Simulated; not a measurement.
# Al2Zn: a line through a two-coordinate scan, part 2 of 2

Aim: follow the energy of Al₂Zn (P-3m1, No. 164; 3 atoms in the cell) along one coordinate, shift of Al1 along [0 0 1], with the other held at c/a of the conventional cell at fixed volume = 2.464.

DFT LDA, scalar-relativistic, plane waves, PAW.

## 6. Grid point (0.167 Å, 2.464)

Input file input.yaml:

```yaml
crystal:
  lattice:
    - [2.7699462163, 0.0, 0.0]
    - [-1.3849731081, 2.3988437904, 0.0]
    - [0.0, 0.0, 6.8260673938]
  atoms:
    - { symbol: Al, position: [0.3333333333, 0.6666666667, 0.3526430043] }
    - { symbol: Al, position: [0.6666666667, 0.3333333333, 0.6473569957] }
    - { symbol: Zn, position: [0.0, 0.0, 0.0] }
basis:
  ecutwfc: 520.0
kpoints:
  mp_grid: { grid: [18, 18, 6] }
hamiltonian:
  xc: lda
  pseudopotentials: { kind: paw }
scf:
  occupations: { method: gaussian, width: 0.15 }
output:
  forces: true
  stress: true
  eigenvalues: true
```

The run is started by

```sh
dft run input.yaml --threads 1 --pin off --max-ram 2048MiB --backend cpu --events-out ev --progress --plain --runs-dir out
```

Standard output:

```text
Warning: RAYON_NUM_THREADS=1 ignored (pool sized by the plan → 1); use --threads N
Engine: dft, aarch64-unknown-linux-gnu
Pseudopotentials: kind: paw
Pseudopotential: Al, paw, valence charge 3, recommended cutoff 420 eV (normal), Al.paw
Pseudopotential: Zn, paw, valence charge 12, recommended cutoff 420 eV (normal), Zn.paw
Functional definition: SPW92
  exchange = slater_x
  correlation = pw_c
Crystal: 3 atoms, lattice volume = 45.357 Å³
Basis set: ecut = 520 eV, 1213 PW (Γ)
Bands: 13, of which v1, the nominal top of the filled ones, is band 9 counted from 1 (8 counted from 0)
Symmetry: 12 space group operations
Space group: P-3m1 (ITA 164), of the structure as read, at distance tolerance 3.6e-5 Å
k-points: 202 of 1944
Non-local potential: Al, projectors of the file, l = 0: 2, l = 1: 2, l = 2: 1
Non-local potential: Zn, projectors of the file, l = 0: 2, l = 1: 2, l = 2: 3, l = 3: 1
PAW form: soft (Blöchl's): semilocal exchange-correlation on the pseudo side does not see the compensation charge
PAW frozen core: Al, regenerated for the run's functional, and the local potential with it (the file was generated under x = pbe(κ = 0.804, μ = 0.2195149727645171), c = pbe(β = 0.06672455060314922))
PAW frozen core: Zn, regenerated for the run's functional, and the local potential with it (the file was generated under x = pbe(κ = 0.804, μ = 0.2195149727645171), c = pbe(β = 0.06672455060314922))
PAW one-centre angular grid: Al, 110 points (default); XC on 64 Gauss nodes
PAW one-centre angular grid: Zn, 590 points (default); XC on 64 Gauss nodes
Initial density: superposition of atomic densities (neutral atoms: chi_scale 0, normalization atom), corrected by the library's trained network
Initial wavefunctions: pseudopotential atomic-orbital guess
Functional: x = slater, c = lda
SCF iter   1: F=—  HF=-4271.705668 eV  |F-HF|=—  |Δ(HF+E_count)|=         —  Δρ=4.12e-3  dr2=2.06e-2  ethr=1.77e-3  ⟨swp⟩=5.3  Hψ=15762  notcnv=0
preconditioner: auto → none  [metal: Δε(μ)=0.008 eV  Ē_g=10.102 eV  σ=0.150 eV  W_gap=0.03  n_scr=4 (ndim 8)  ℏωp=23.4 eV  f_vac=0.000  D(μ)=1.04/eV (n_scr^D=4)  sad-step TF]
SCF iter   2: F=—  HF=-4271.702712 eV  |F-HF|=—  |Δ(HF+E_count)|=   2.96e-3  Δρ=2.60e-3  dr2=8.45e-3  ethr=1.14e-4  ⟨swp⟩=1.0  Hψ=4242  notcnv=0
SCF iter   3: F=—  HF=-4271.700985 eV  |F-HF|=—  |Δ(HF+E_count)|=   1.73e-3  Δρ=6.03e-4  dr2=3.10e-4  ethr=4.70e-5  ⟨swp⟩=1.7  Hψ=2861  notcnv=0
SCF iter   4: F=—  HF=-4271.700954 eV  |F-HF|=—  |Δ(HF+E_count)|=   3.09e-5  Δρ=4.09e-4  dr2=2.00e-4  ethr=1.72e-6  ⟨swp⟩=2.0  Hψ=4225  notcnv=0
SCF iter   5: F=—  HF=-4271.700917 eV  |F-HF|=—  |Δ(HF+E_count)|=   3.69e-5  Δρ=1.68e-4  dr2=2.41e-5  ethr=1.11e-6  ⟨swp⟩=1.3  Hψ=2796  notcnv=0
SCF iter   6: F=—  HF=-4271.700911 eV  |F-HF|=—  |Δ(HF+E_count)|=   6.14e-6  Δρ=2.25e-5  dr2=1.54e-6  ethr=1.34e-7  ⟨swp⟩=2.2  Hψ=4025  notcnv=0
SCF iter   7: F=-4271.700911 eV  HF=-4271.700911 eV  |F-HF|=1.78e-8  |Δ(HF+E_count)|=   2.09e-7  Δρ=1.38e-5  dr2=4.86e-8  ethr=5.56e-10  ⟨swp⟩=3.8  Hψ=10811  notcnv=0
SCF 1 converged in 7 iterations: F = -4271.700911 eV  dr2 = 4.86e-8
SCF converged after 7 iterations
Free energy (F): -4271.700911 eV
Harris-Foulkes:  -4271.700911 eV  (|F-HF|=1.78e-8)
Internal energy: -4271.689491 eV  (E = F + TS)
E sigma→0 (E₀):  -4271.695201 eV
Entropy (-TS):   -0.011420 eV (-3.807 meV/atom)
Fermi energy:    9.321002 eV
--- Per-component energies (eV) ---
  E_band       = 56.261428
  E_kinetic    = 180.517547
  E_local      = -2284.668277  (includes V_loc(G=0)·N_el)
  E_nonlocal   = 635.864397
  E_hartree    = 1020.134448
  E_xc         = -216.094810
  E_vxc        = -114.440048  (∫ρ·V_xc dr)
  E_paw        = -2640.119855  (= ΣΔE_a)
  E_vpaw       = -401.291708  (= ΣTr[D̂ρ^β])
  E_aug_tail   = 0.000015  (compensation charges beyond the density's cutoff)
  E_ewald      = -968.991531
  E_core_change = 1.668574  (= ΣΔE_core)
  E_smearing   = -0.011420  (= −TS)
  E_closure    = -0.000000  (closes the sum)
  Σ components = -4271.700911   (vs F -4271.700911, Δ=0.00e0)
--- Forces (eV/Å), atoms counted from 1 ---
  atom   1  Al     0.00000000     0.00000000    -1.72432756
  atom   2  Al    -0.00000000    -0.00000000     1.72432756
  atom   3  Zn     0.00000000     0.00000000     0.00000000
  max |Σ_I F_I| component: 9.25e-18 eV/Å
--- Stress (GPa, compression-positive) ---
        2.028905       0.000000      -0.000000
        0.000000       2.028905      -0.000000
       -0.000000      -0.000000       3.358712
  P = ⅓ Tr σ = 2.4722 GPa (24.722 kbar)
--- Band table (eV; the first three rows and the last of 202) ---
  k-point 0: bands = ["-2.2359", "0.7713", "1.4997", "1.7399", "1.7399", "1.9464", "2.0977", "2.0977", "10.7027", "10.8939", "20.6860", "20.6860", "20.8111"]
  k-point 1: bands = ["-2.1749", "0.3551", "1.3285", "1.7399", "1.7399", "2.0977", "2.0977", "2.7298", "8.8748", "12.8562", "20.6865", "20.6865", "20.8516"]
  k-point 2: bands = ["-2.0248", "-0.2324", "1.2907", "1.7399", "1.7399", "2.0977", "2.0977", "3.9687", "7.1098", "15.0166", "19.7465", "20.6896", "20.6896"]
  k-point 201: bands = ["1.6507", "1.6507", "1.7639", "1.7639", "1.9079", "6.2003", "6.3078", "6.3078", "8.1800", "8.7363", "8.7363", "13.2404", "13.7444"]
```

Wall time 16 s (1 thread of Arm Neoverse N1, shared host); peak memory 0.41 GiB.

That is 86 meV/atom from the zero.

## 7. The run at (0.250 Å, 2.464)

Edit input.yaml of step 6 so:

```diff
@@ -6,4 +6,4 @@
   atoms:
-    - { symbol: Al, position: [0.3333333333, 0.6666666667, 0.3526430043] }
-    - { symbol: Al, position: [0.6666666667, 0.3333333333, 0.6473569957] }
+    - { symbol: Al, position: [0.3333333333, 0.6666666667, 0.364846224] }
+    - { symbol: Al, position: [0.6666666667, 0.3333333333, 0.635153776] }
     - { symbol: Zn, position: [0.0, 0.0, 0.0] }
@@ -22 +22,5 @@
   eigenvalues: true
+  write_density: true
+  write_potential: true
+  elf: true
+  volumetric_format: npy
```

The run is started by

```sh
dft run input.yaml --threads 1 --pin off --max-ram 2048MiB --backend cpu --events-out ev --progress --plain --runs-dir out
```

Standard output:

```text
Warning: RAYON_NUM_THREADS=1 ignored (pool sized by the plan → 1); use --threads N
Engine: dft, aarch64-unknown-linux-gnu
Pseudopotentials: kind: paw
Pseudopotential: Al, paw, valence charge 3, recommended cutoff 420 eV (normal), Al.paw
Pseudopotential: Zn, paw, valence charge 12, recommended cutoff 420 eV (normal), Zn.paw
Functional definition: SPW92
  exchange = slater_x
  correlation = pw_c
Crystal: 3 atoms, lattice volume = 45.357 Å³
Basis set: ecut = 520 eV, 1213 PW (Γ)
Bands: 13, of which v1, the nominal top of the filled ones, is band 9 counted from 1 (8 counted from 0)
Symmetry: 12 space group operations
Space group: P-3m1 (ITA 164), of the structure as read, at distance tolerance 3.6e-5 Å
k-points: 202 of 1944
Non-local potential: Al, projectors of the file, l = 0: 2, l = 1: 2, l = 2: 1
Non-local potential: Zn, projectors of the file, l = 0: 2, l = 1: 2, l = 2: 3, l = 3: 1
PAW form: soft (Blöchl's): semilocal exchange-correlation on the pseudo side does not see the compensation charge
PAW frozen core: Al, regenerated for the run's functional, and the local potential with it (the file was generated under x = pbe(κ = 0.804, μ = 0.2195149727645171), c = pbe(β = 0.06672455060314922))
PAW frozen core: Zn, regenerated for the run's functional, and the local potential with it (the file was generated under x = pbe(κ = 0.804, μ = 0.2195149727645171), c = pbe(β = 0.06672455060314922))
PAW one-centre angular grid: Al, 110 points (default); XC on 64 Gauss nodes
PAW one-centre angular grid: Zn, 590 points (default); XC on 64 Gauss nodes
Initial density: superposition of atomic densities (neutral atoms: chi_scale 0, normalization atom), corrected by the library's trained network
Initial wavefunctions: pseudopotential atomic-orbital guess
Functional: x = slater, c = lda
SCF iter   1: F=—  HF=-4271.301685 eV  |F-HF|=—  |Δ(HF+E_count)|=         —  Δρ=4.44e-3  dr2=2.36e-2  ethr=1.77e-3  ⟨swp⟩=5.3  Hψ=15770  notcnv=0
preconditioner: auto → none  [metal: Δε(μ)=0.018 eV  Ē_g=10.026 eV  σ=0.150 eV  W_gap=0.07  n_scr=4 (ndim 8)  ℏωp=23.4 eV  f_vac=0.000  D(μ)=1.06/eV (n_scr^D=4)  sad-step TF]
SCF iter   2: F=—  HF=-4271.298428 eV  |F-HF|=—  |Δ(HF+E_count)|=   3.26e-3  Δρ=2.69e-3  dr2=9.59e-3  ethr=1.31e-4  ⟨swp⟩=1.0  Hψ=4242  notcnv=0
SCF iter   3: F=—  HF=-4271.297321 eV  |F-HF|=—  |Δ(HF+E_count)|=   1.11e-3  Δρ=2.07e-3  dr2=3.45e-3  ethr=5.33e-5  ⟨swp⟩=2.4  Hψ=3793  notcnv=0
SCF iter   4: F=—  HF=-4271.296491 eV  |F-HF|=—  |Δ(HF+E_count)|=   8.30e-4  Δρ=2.31e-4  dr2=1.31e-4  ethr=1.92e-5  ⟨swp⟩=2.4  Hψ=5005  notcnv=0
SCF iter   5: F=—  HF=-4271.296468 eV  |F-HF|=—  |Δ(HF+E_count)|=   2.32e-5  Δρ=7.94e-5  dr2=1.45e-6  ethr=7.30e-7  ⟨swp⟩=1.5  Hψ=3256  notcnv=0
SCF iter   6: F=—  HF=-4271.296467 eV  |F-HF|=—  |Δ(HF+E_count)|=   7.78e-7  Δρ=2.93e-5  dr2=2.16e-7  ethr=8.05e-9  ⟨swp⟩=2.1  Hψ=4059  notcnv=0
SCF iter   7: F=-4271.296467 eV  HF=-4271.296467 eV  |F-HF|=3.02e-8  |Δ(HF+E_count)|=  5.58e-10  Δρ=1.14e-5  dr2=4.56e-8  ethr=5.56e-10  ⟨swp⟩=7.7  Hψ=15517  notcnv=0
SCF 1 converged in 7 iterations: F = -4271.296467 eV  dr2 = 4.56e-8
SCF converged after 7 iterations
Free energy (F): -4271.296467 eV
Harris-Foulkes:  -4271.296467 eV  (|F-HF|=3.02e-8)
Internal energy: -4271.283862 eV  (E = F + TS)
E sigma→0 (E₀):  -4271.290164 eV
Entropy (-TS):   -0.012605 eV (-4.202 meV/atom)
Fermi energy:    9.257058 eV
--- Per-component energies (eV) ---
  E_band       = 55.897166
  E_kinetic    = 181.558805
  E_local      = -2256.448722  (includes V_loc(G=0)·N_el)
  E_nonlocal   = 636.759357
  E_hartree    = 1005.411069
  E_xc         = -216.302896
  E_vxc        = -114.662651  (∫ρ·V_xc dr)
  E_paw        = -2640.762880  (= ΣΔE_a)
  E_vpaw       = -402.144273  (= ΣTr[D̂ρ^β])
  E_aug_tail   = 0.000014  (compensation charges beyond the density's cutoff)
  E_ewald      = -983.167183
  E_core_change = 1.668574  (= ΣΔE_core)
  E_smearing   = -0.012605  (= −TS)
  E_closure    = -0.000000  (closes the sum)
  Σ components = -4271.296467   (vs F -4271.296467, Δ=0.00e0)
--- Forces (eV/Å), atoms counted from 1 ---
  atom   1  Al     0.00000000     0.00000000    -3.20806188
  atom   2  Al    -0.00000000    -0.00000000     3.20806188
  atom   3  Zn    -0.00000000     0.00000000     0.00000000
  max |Σ_I F_I| component: 4.63e-18 eV/Å
--- Stress (GPa, compression-positive) ---
        4.745829       0.000000      -0.000000
        0.000000       4.745829      -0.000000
       -0.000000      -0.000000       9.617404
  P = ⅓ Tr σ = 6.3697 GPa (63.697 kbar)
--- Band table (eV; the first three rows and the last of 202) ---
  k-point 0: bands = ["-2.5070", "0.7854", "1.6880", "1.7681", "1.7681", "1.9632", "2.1346", "2.1346", "10.7791", "10.8099", "20.0521", "20.0521", "20.3706"]
  k-point 1: bands = ["-2.4626", "0.4469", "1.4066", "1.7681", "1.7681", "2.1346", "2.1346", "2.7954", "8.8811", "12.8404", "20.0524", "20.0524", "20.3958"]
  k-point 2: bands = ["-2.3615", "-0.0579", "1.3409", "1.7681", "1.7681", "2.1346", "2.1346", "4.0295", "7.1183", "14.9926", "19.6338", "20.0534", "20.0534"]
  k-point 201: bands = ["1.7044", "1.7044", "1.7980", "1.7980", "1.9583", "5.8230", "5.8572", "5.8572", "8.4207", "8.9404", "8.9404", "13.2945", "13.7397"]
```

Run time: 22 s. Hardware: 1 thread of Arm Neoverse N1, shared host; peak memory 0.4 GiB.

Density in a lattice plane of the grid's cell (edges 2.77 and 6.83 Å, at 0.000 of the third edge), which holds Zn.

Ten even steps from '0' (0.13 e/Å³) to '9' (45.66 e/Å³):
```
3100000001
0000000000
0000000000
0000000000
0000000000
0000000000
0000000000
0000000000
0000000000
0000000000
0000000000
0000000000
0000000000
0000000000
0000000000
0000000000
0000000000
0000000000
3100000001
9400000004
```
Columns run along the first of these edges and rows up along the second, over one cell in 10 and 20 even steps from the bottom left corner. Atoms in the plane (fractional): Zn at (0.00, 0.00).

ELF in the same plane.

Values, 12 rows by 6 columns:
```
0.06 0.16 0.22 0.30 0.22 0.16
0.24 0.28 0.33 0.32 0.33 0.28
0.50 0.52 0.51 0.46 0.51 0.52
0.56 0.60 0.57 0.45 0.57 0.60
0.39 0.48 0.59 0.61 0.60 0.48
0.28 0.39 0.61 0.70 0.61 0.39
0.39 0.48 0.60 0.61 0.59 0.48
0.56 0.60 0.57 0.45 0.57 0.60
0.50 0.52 0.51 0.46 0.51 0.52
0.24 0.28 0.33 0.32 0.33 0.28
0.06 0.16 0.22 0.30 0.22 0.16
0.00 0.03 0.21 0.29 0.21 0.03
```
Columns run along the first of these edges and rows up along the second, over one cell in 6 and 12 even steps from the bottom left corner. Atoms in the plane (fractional): Zn at (0.00, 0.00).

Both are smooth fields of the valence electrons: close to the nuclei they are not physical.

The highest ELF values outside the cores: 0.72 beside Al, off the lines to its neighbours, 1.3 Å from Al.

That is 220 meV/atom from the zero.

## 8. Results

What follows sums up all 2 parts.

```
shift of Al1 along [0 0 1], its symmetry partners moved as symmetry demands (measured in the relaxed cell) (Å)  step  energy (meV/atom)  slope (meV/atom per Å)  pressure (GPa)  largest force on an atom (eV/Å)
                                                                                                        −0.250     3                132                   −1022             5.6                             1.53
                                                                                                        −0.167     4                 60                    −694             2.7                             1.04
                                                                                                        −0.083     –                 16                    −370             0.8                             0.55
                                                                                                         0.000     –                  0                       1             0.0                             0.00
                                                                                                         0.083     5                 19                     484             0.5                             0.73
                                                                                                         0.167     6                 86                    1150             2.5                             1.72
                                                                                                         0.250     7                220                    2139             6.4                             3.21
```

Energies count from the relaxed crystal. Rows without a step come from runs not printed here or follow by symmetry. Slopes come from the forces (and the stress, where the cell changes), not from differences of energies.

In words: Along the line the energy is lowest at 0.000 Å, 0 meV/atom from the zero. A fit to energies and slopes at the lowest point and its two neighbours puts the minimum at −0.0004 Å, with a curvature of about 5000 meV/atom per Å². The well is lopsided: two grid steps out, the energy rises by 60 meV/atom towards smaller values and 86 meV/atom towards larger ones. The highest point computed, at 0.250 Å, lies 220 meV/atom above the lowest. This is one cut through a surface in two coordinates; it holds the lowest point sampled, which need not be a minimum.
